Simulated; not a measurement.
# MgZn4: one candidate of a structure search, part 2 of 2

Aim: relax a trial structure of MgZn4 and see where it ends.

DFT PBE, scalar-relativistic, plane waves, PAW. The steps go on from the part before.

### 4 Relaxation on the finer mesh

The end of the coarse run is made exact in the group found at a tolerance of 0.06 Å and reduced to its primitive cell.

Contents of input.yaml:

```yaml
crystal:
  lattice:
    - [5.1292728844, 0.0, 0.0]
    - [0.0, 5.1292728844, 0.0]
    - [0.0, 0.0, 5.1292728844]
  atoms:
    - { symbol: Mg, position: [0.5, 0.5, 0.5] }
    - { symbol: Zn, position: [0.0, 0.0, 0.0] }
    - { symbol: Zn, position: [0.5, 0.5, 0.0] }
    - { symbol: Zn, position: [0.5, 0.0, 0.5] }
    - { symbol: Zn, position: [0.0, 0.5, 0.5] }
basis:
  ecutwfc: 420
kpoints:
  mp_grid: { grid: [8, 8, 8] }
hamiltonian:
  xc: pbe
scf:
  occupations: { method: gaussian, width: 0.1 }
output:
  forces: true
  stress: true
  eigenvalues: true
relax:
  adjacent_minimum: "off"
  f_tol: 0.01
  max_steps: 80
  cell: { stress_tol: 0.05 }
```

The run is started by

```console
> dft run input.yaml --threads 1 --pin off --max-ram 2048MiB --backend cpu --events-out ev --progress --plain --runs-dir out
```

Log, shortened:

```text
Warning: RAYON_NUM_THREADS=1 ignored (pool sized by the plan → 1); use --threads N
[...]
Pseudopotentials: kind: paw
Pseudopotential: Mg, paw, valence charge 10, recommended cutoff 420 eV (normal), Mg.paw
Pseudopotential: Zn, paw, valence charge 12, recommended cutoff 420 eV (normal), Zn.paw
Functional definition: PBE
[...]
Crystal: 5 atoms, lattice volume = 134.948 Å³
Basis set: ecut = 420 eV, 2601 PW (Γ), exchange–correlation on 72×72×72 points (8 copies of the dense FFT grid, shifted against one another)
Bands: 35, of which v1, the nominal top of the filled ones, is band 29 counted from 1 (28 counted from 0)
Symmetry: 48 space group operations
Space group: Pm-3m (ITA 221), of the structure as read, at distance tolerance 5.1e-5 Å
k-points: 35 of 512
[...]
SCF iter   1: F=—  HF=-15196.799990 eV  |F-HF|=—  |Δ(HF+E_count)|=         —  Δρ=2.38e-3  dr2=2.56e-2  ethr=1.77e-3  ⟨swp⟩=7.2  Hψ=5086  notcnv=0
[...]
--- Stress (GPa, compression-positive) ---
        0.003342       0.000000       0.000000
        0.000000       0.003342       0.000000
        0.000000       0.000000       0.003342
  P = ⅓ Tr σ = 0.0033 GPa (0.033 kbar)
--- Band table (eV; the first three rows and the last of 35) ---
[...]
--- Relaxed structure (3 steps of the walk, 3 accepted, 1 SCFs on fresh bases) ---
  F+E_penalty+E_count = -15196.79084687 eV   max|allowed force component| = 1.719e-29 eV/Å   (the final SCF, on the basis selected at the relaxed cell)
  cell:  # Å, volume = 136.6948 Å³
    - [5.15130540737409, -5.551467987483389e-34, -1.6049416203226965e-35]
    - [-5.0699855013865806e-34, 5.15130540737409, 0.0]
    - [-1.6049416203226965e-35, 0.0, 5.15130540737409]
  atoms:
    - { symbol: Mg, position: [0.5, 0.5, 0.5] }
    - { symbol: Zn, position: [5.475723198537261e-37, -3.251210631977046e-37, -6.844653980641479e-38] }
    - { symbol: Zn, position: [0.5, 0.5, 4.88903875924602e-39] }
    - { symbol: Zn, position: [0.5, 9.044721310803226e-38, 0.5] }
    - { symbol: Zn, position: [-2.468964452848559e-37, 0.5, 0.5] }
```

Run time: 38 s. Hardware: 1 thread of AMD EPYC 7R43 (Zen 3), shared host; peak memory 0.51 GiB.

Step by step:

```
step  energy from step 1 (eV/cell)  largest force component (eV/Å)  pressure (GPa)  volume (Å³)
   1                        0.0000                          0.0000            0.18       134.95
   2                       -0.0004                          0.0000            0.13       135.48
   3                       -0.0006                          0.0000            0.00       136.69
   4                       -0.0010                          0.0000            0.00       136.69
```

Step 1 is the start. Step 4 repeats the geometry before it on a plane-wave basis chosen anew for that cell, so its energy need not be comparable with the rows above.

|  | before | after | change |
| --- | --- | --- | --- |
| a (Å) | 5.129 | 5.151 | +0.4 % |
| b (Å) | 5.129 | 5.151 | +0.4 % |
| c (Å) | 5.129 | 5.151 | +0.4 % |
| volume (Å³/atom) | 26.99 | 27.34 | +1.3 % |
| shortest distance (Å) | 2.565 | 2.576 | +0.4 % |
| space group (0.01 Å) | Pm-3m | Pm-3m | same |

The run keeps the 48 symmetry operations of the start, so it could not have lowered the symmetry.

### 5 Variant: xc_grid 4

Contents of input.yaml:

```yaml
crystal:
  lattice:
    - [5.1513054074, 0.0, 0.0]
    - [0.0, 5.1513054074, 0.0]
    - [0.0, 0.0, 5.1513054074]
  atoms:
    - { symbol: Mg, position: [0.5, 0.5, 0.5] }
    - { symbol: Zn, position: [0.0, 0.0, 0.0] }
    - { symbol: Zn, position: [0.5, 0.5, 0.0] }
    - { symbol: Zn, position: [0.5, 0.0, 0.5] }
    - { symbol: Zn, position: [0.0, 0.5, 0.5] }
basis:
  ecutwfc: 420
  xc_grid: 4
kpoints:
  mp_grid: { grid: [8, 8, 8] }
hamiltonian:
  xc: pbe
scf:
  occupations: { method: gaussian, width: 0.1 }
output:
  forces: true
  eigenvalues: true
  stress: true
```

The run is started by

```console
> dft run input.yaml --threads 1 --pin off --max-ram 2048MiB --backend cpu --events-out ev --progress --plain --runs-dir out
```

Log, shortened:

```text
Warning: RAYON_NUM_THREADS=1 ignored (pool sized by the plan → 1); use --threads N
[...]
[... 4 set-up lines as earlier in the session ...]
[...]
Crystal: 5 atoms, lattice volume = 136.695 Å³
Basis set: ecut = 420 eV, 2721 PW (Γ), exchange–correlation on 144×144×144 points (64 copies of the dense FFT grid, shifted against one another)
Bands: 35, of which v1, the nominal top of the filled ones, is band 29 counted from 1 (28 counted from 0)
[... 1 set-up line as earlier in the session ...]
Space group: Pm-3m (ITA 221), of the structure as read, at distance tolerance 5.2e-5 Å
k-points: 35 of 512
[...]
SCF iter   1: F=—  HF=-15196.801323 eV  |F-HF|=—  |Δ(HF+E_count)|=         —  Δρ=2.39e-3  dr2=2.65e-2  ethr=1.77e-3  ⟨swp⟩=7.1  Hψ=5079  notcnv=0
[...]
SCF iter   7: F=-15196.790853 eV  HF=-15196.790853 eV  |F-HF|=3.33e-8  |Δ(HF+E_count)|=   1.37e-7  Δρ=6.83e-6  dr2=4.29e-8  ethr=1.72e-10  ⟨swp⟩=6.6  Hψ=6727  notcnv=0
[...]
SCF converged after 7 iterations
Free energy (F): -15196.790853 eV
[...]
E sigma→0 (E₀):  -15196.786110 eV
Entropy (-TS):   -0.009487 eV (-1.897 meV/atom)
Fermi energy:    4.322681 eV
[...]
--- Forces (eV/Å), atoms counted from 1 ---
  atom   1  Mg     0.00000000     0.00000000     0.00000000
  atom   2  Zn    -0.00000000     0.00000000     0.00000000
  atom   3  Zn     0.00000000    -0.00000000    -0.00000000
  atom   4  Zn     0.00000000    -0.00000000     0.00000000
  atom   5  Zn     0.00000000     0.00000000     0.00000000
[...]
--- Stress (GPa, compression-positive) ---
        0.003375      -0.000000       0.000000
        0.000000       0.003375       0.000000
       -0.000000       0.000000       0.003375
  P = ⅓ Tr σ = 0.0034 GPa (0.034 kbar)
--- Band table (eV; the first three rows and the last of 35) ---
[...]
```

It took 9.6 s on 1 thread of AMD EPYC 7R43 (Zen 3), shared host; peak memory 0.6 GiB.

```tsv
run	ending	energy change	pressure (GPa)	gap (eV)	force (eV/Å)	cycles	time
step 4	converged	0	0.0	0.00	0.00	-	38 s
variant	converged	0.0 meV/atom	0.0	0.00	0.00	7	9.6 s
```

Changing the numerical grids hardly moves the energy: 0.0 meV/atom.

### 6 Outcome

What follows sums up all 2 parts. Changes of volume or cell count from the first structure of part 1.

| quantity | value |
| --- | --- |
| symmetry at the end (tolerance 0.05 Å) | space group Pm-3m (No. 221) |
| conventional cell | a = 5.151 Å, b = 5.151 Å, c = 5.151 Å, α = 90.00°, β = 90.00°, γ = 90.00° |
| volume | 27.34 Å³/atom |
| energy over the elements | +0.63 eV/atom |
| gap on the mesh | none (metal) |

**Reading.** The space group Pm-3m (No. 221) is kept, and the volume per atom grows by 77.9 % from the first guess. With a positive formation energy it can't be a ground state. No finished test with a distortion of lower symmetry is shown, so the end may be a saddle point.
